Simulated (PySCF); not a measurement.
**Germanium difluoride (GeF2): geometry, NMR shifts, spin-spin couplings, electronic excitations and core binding energies**

Aim: predict the NMR shifts, spin-spin couplings, electronic excitations and core binding energies of Germanium difluoride (GeF2) (`[F][Ge][F]`).

The runs use PySCF 2.14.0, with density-fitted response routines of our own; the level of theory stands in each step. All values are computed, except where a source is named. Atoms count from 0, in the outputs and in this text.

## (1) The molecule as given

3 atoms, charge 0, multiplicity 1; geometry from: GFN2-xTB. The atoms were then displaced at random by about 0.03 Å, so the start is not that level's minimum.

Bonds of the start (Å): F0–Ge1 1.79, Ge1–F2 1.76.

## (2) Optimising the geometry at PBE0-D3(BJ)/def2-SVP

What the job is given:

```
{"job": {"xc": "PBE0", "basis": "def2-SVP", "d3": "d3bj", "grid": 1, "shake": 0.03, "kind": "geom"}, "charge": 0, "multiplicity": 1}
F     -1.251040    -0.490830     0.009240
Ge    -0.011810     0.797860    -0.032490
F      1.269410    -0.409310    -0.021740
```

Command:

```bash
$ OMP_NUM_THREADS=1 python probes_run.py task.json out
```

The driver reads the jobs from task.json and runs them one after another.

**Question.** This job is followed by: GIAO PBE0/pcSseg-1 NMR shielding, non-relativistic, gas phase; B3LYP/pcJ-1 Ge:pcSseg-1 indirect spin-spin coupling, non-relativistic, gas phase; TDDFT CAM-B3LYP/def2-SVPD, vertical, gas phase, core orbitals frozen in the response; GIAO B97-2/pcSseg-2 NMR shielding, non-relativistic, gas phase; delta-SCF UKS SCAN, pcX-2 on the ionised atom, pcseg-1 elsewhere, spin-free X2C. What will the session give for the following? point group; rotational constants (main isotopes); ¹⁹F shifts against CFCl3 (PBE0/pcSseg-1, means over atoms taken as alike); ⁷³Ge shifts against GeMe4 (PBE0/pcSseg-1); surface potential, 1st and 99th percentile; largest coupling of the table (B3LYP/pcSseg-1+pcJ-1); lowest singlet (CAM-B3LYP/def2-SVPD); brightest single state of those computed; lowest triplet; vertical ionisation energy (ΔSCF); vertical electron affinity (ΔSCF); F1s binding energies, SCAN/pcX-2; range of the shift of Ge1.

**Answer**, as computed:

```
                                                                 quantity                        value
                                                              point group                          C2v
                                     rotational constants (main isotopes)        15.07, 7.75, 5.12 GHz
¹⁹F shifts against CFCl3 (PBE0/pcSseg-1, means over atoms taken as alike)                     80.3 ppm
                                ⁷³Ge shifts against GeMe4 (PBE0/pcSseg-1)                      -16 ppm
                                    surface potential, 1st and 99th percentile           -1.22 V and 2.53 V
                     largest coupling of the table (B3LYP/pcSseg-1+pcJ-1)     ²J(F,F) F0–F2, -295.8 Hz
                                     lowest singlet (CAM-B3LYP/def2-SVPD)  5.51 eV (225 nm), f = 0.114
                                 brightest single state of those computed  state 6, 8.49 eV, f = 0.359
                                                           lowest triplet                      3.69 eV
                                        vertical ionisation energy (ΔSCF)                     12.00 eV
                                        vertical electron affinity (ΔSCF)                      0.56 eV
                                         F1s binding energies, SCAN/pcX-2                 F0 691.75 eV
                                                range of the shift of Ge1               -50 to -16 ppm
```

The start was shaken at random, so part of the energy gained undoes that. Over 2 steps the energy fell by 0.064 eV; of the close pairs, F0–Ge1 changed most, 1.788 to 1.747 Å. At PBE0/pcSseg-1: The widest tensor belongs to Ge1: span 754 ppm, with a paramagnetic part of -1407 ppm. At PBE0/pcSseg-1, counted by nearest atom on the grid, the HOMO lies on Ge1 65 %; F0, F2 about 18 % each, the LUMO on Ge1 79 %; F0, F2 about 11 % each. In the run at B3LYP/pcSseg-1+pcJ-1, the largest coupling of the table is F0–F2, -295.8 Hz, of which the Fermi-contact term gives -21.8 Hz. Density functionals describe couplings to fluorine poorly, F–F couplings above all, so those rows are rough. The lowest singlet, at 5.51 eV, is HOMO→LUMO 0.98 and is bright; of the 10 states computed, the strongest absorption comes from state 6 at 8.49 eV. The lowest triplet lies 1.82 eV below the lowest singlet (triplets in Tamm-Dancoff, singlets in full TDDFT). The dipole moment, 2.72 D, compares with 2.61 D measured. Spin-orbit coupling is left out, which matters for shieldings and couplings at and beside the heavy atoms.

**Sources of the measured values.**

NIST CCCBDB Release 22 (SRD 101), experimental dipoles reports, for the gas: dipole moment 2.61 D.

Cost: 6 timed runs behind this (inputs of 3 atoms) took 1.1 to 8.9 s of wall time each (median 3.4 s), on one thread of Arm Neoverse V1. Among them: PBE0-D3(BJ)/def2-SVP geometry optimisation, 3.2 s; PBE0/pcSseg-1 NMR shielding, 3.5 s; B97-2/pcSseg-2 NMR shielding, 4.2 s; TDDFT CAM-B3LYP/def2-SVPD, 8.9 s. Each time covers all that its run computed. The hosts were shared, so the times are rough.
